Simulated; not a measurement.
# In3Se: which structure is lowest, part 2 of 4

Aim: relax 2 candidate structures of In3Se by the same steps and rank them by energy.

DFT r2SCAN, scalar-relativistic, plane waves, PAW. Earlier steps stand in the parts before.

## 4. Changed: xc rpbe, preconditioner local_kerker

input.yaml

```yaml
crystal:
  lattice:
    - [6.0135176312, 0.0, 0.0]
    - [0.0, 6.0135176312, 0.0]
    - [0.0, 0.0, 6.0135176312]
  atoms:
    - { symbol: In, position: [0.0, 0.5, 0.25] }
    - { symbol: In, position: [0.0, 0.5, 0.75] }
    - { symbol: In, position: [0.25, 0.0, 0.5] }
    - { symbol: In, position: [0.75, 0.0, 0.5] }
    - { symbol: In, position: [0.5, 0.75, 0.0] }
    - { symbol: In, position: [0.5, 0.25, 0.0] }
    - { symbol: Se, position: [0.0, 0.0, 0.0] }
    - { symbol: Se, position: [0.5, 0.5, 0.5] }
basis:
  ecutwfc: 500
kpoints:
  mp_grid: { grid: [6, 6, 6] }
hamiltonian:
  xc: rpbe
scf:
  occupations: { method: gaussian, width: 0.1 }
  mixing: { preconditioner: local_kerker }
output:
  forces: true
  eigenvalues: true
  stress: true
```

On the command line:

```
dft run input.yaml --threads 1 --pin off --max-ram 3072MiB --backend cpu --events-out ev --progress --plain --runs-dir out
```

Log, cut to the lines that bear on the results:

```text
Warning: RAYON_NUM_THREADS=1 ignored (pool sized by the plan → 1); use --threads N
[...]
Pseudopotentials: kind: paw
Pseudopotential: In, paw, valence charge 13, recommended cutoff 420 eV (normal), In.paw
Pseudopotential: Se, paw, valence charge 16, recommended cutoff 420 eV (normal), Se.paw
Functional definition: RPBE
[...]
Crystal: 8 atoms, lattice volume = 217.463 Å³
[...]
  atom   5  In    -0.00000000     0.00000000     0.00000000
  atom   6  In     0.00000000     0.00000000     0.00000000
  atom   7  Se     0.00000000     0.00000000     0.00000000
  atom   8  Se     0.00000000    -0.00000000     0.00000000
[...]
--- Stress (GPa, compression-positive) ---
        2.531159       0.000000       0.000000
        0.000000       2.531159       0.000000
        0.000000       0.000000       2.531159
  P = ⅓ Tr σ = 2.5312 GPa (25.312 kbar)
--- Band table (eV; the first three rows and the last of 20) ---
[...]
```

Run time: 25 s. Hardware: 1 thread of Arm Neoverse V1, shared host; peak memory 0.62 GiB.

| run | ending | energy change | pressure (GPa) | gap (eV) | force (eV/Å) | cycles | time |
| --- | --- | --- | --- | --- | --- | --- | --- |
| step 3 | converged | - | 0.0 | 0.00 | 0.00 | - | 3 min |
| variant | converged | not comparable | 2.5 | 0.00 | 0.00 | 6 | 25 s |

A change of functional puts the total energy on another scale; the pressure goes from 0.0 to 2.5 GPa. At this fixed cell a higher pressure means that this functional prefers a larger volume than the reference.

## 5. Candidate B: Li3N type (P6/mmm, No. 191)

Symmetry: P6/mmm, No. 191, hexagonal system. Conventional cell: a = 4.989 Å, b = 4.989 Å, c = 5.266 Å, α = 90.00°, β = 90.00°, γ = 120.00°. In (site symmetry 6/mmm) is surrounded by 2 Se at 2.63 Å. In (site symmetry -6m2) is surrounded by 3 In at 2.88 Å and 3 Se at 2.88 Å. Around Se (site symmetry 6/mmm) lie 8 In at 2.63 to 2.88 Å.

```
In Se
1.0
     4.98937    0.00000    0.00000
    -2.49469    4.32092    0.00000
     0.00000    0.00000    5.26576
In Se
3 1
Cartesian
  0.0000 0.0000 2.6329
  0.0000 2.8806 0.0000
  2.4947 1.4403 0.0000
  0.0000 0.0000 0.0000
```

## 6. A first look at the start (candidate B)

input.yaml

```yaml
crystal:
  lattice:
    - [4.9893721992, 0.0, 0.0]
    - [-2.4946860996, 4.3209230735, 0.0]
    - [0.0, 0.0, 5.2657646038]
  atoms:
    - { symbol: In, position: [0.0, 0.0, 0.5] }
    - { symbol: In, position: [0.3333333333, 0.6666666667, 0.0] }
    - { symbol: In, position: [0.6666666667, 0.3333333333, 0.0] }
    - { symbol: Se, position: [0.0, 0.0, 0.0] }
basis:
  ecutwfc: 500
kpoints:
  mp_grid: { grid: [6, 6, 4] }
hamiltonian:
  xc: r2scan
scf:
  occupations: { method: gaussian, width: 0.1 }
  lower_state_search: "off"
output:
  forces: true
  stress: true
  eigenvalues: true
```

On the command line:

```
dft run input.yaml --threads 1 --pin off --max-ram 3072MiB --backend cpu --events-out ev --progress --plain --runs-dir out
```

Log, cut to the lines that bear on the results:

```text
[...]
SCF converged after 7 iterations
Free energy (F): -22311.758563 eV
[...]
E sigma→0 (E₀):  -22311.757177 eV
Entropy (-TS):   -0.002772 eV (-0.693 meV/atom)
Fermi energy:    8.716986 eV
[...]
--- Forces (eV/Å), atoms counted from 1 ---
  atom   1  In     0.00000000    -0.00000000     0.00000000
  atom   2  In     0.00000000    -0.00000000     0.00000000
  atom   3  In     0.00000000     0.00000000     0.00000000
  atom   4  Se     0.00000000     0.00000000     0.00000000
[...]
--- Stress (GPa, compression-positive) ---
       13.849352      -0.000000       0.000000
        0.000000      13.849352       0.000000
        0.000000       0.000000       6.473260
  P = ⅓ Tr σ = 11.3907 GPa (113.907 kbar)
--- Band table (eV; the first three rows and the last of 21) ---
[...]
```

Wall time 15 s (1 thread of Arm Neoverse V1, shared host); peak memory 0.66 GiB.

From the probe: pressure 11.4 GPa, largest force 0.00 eV/Å, gap on this mesh none (metal). With stress or forces this large, a rough relaxation on a coarse mesh goes ahead of the careful one.

(Continued in part 3 of 4.)
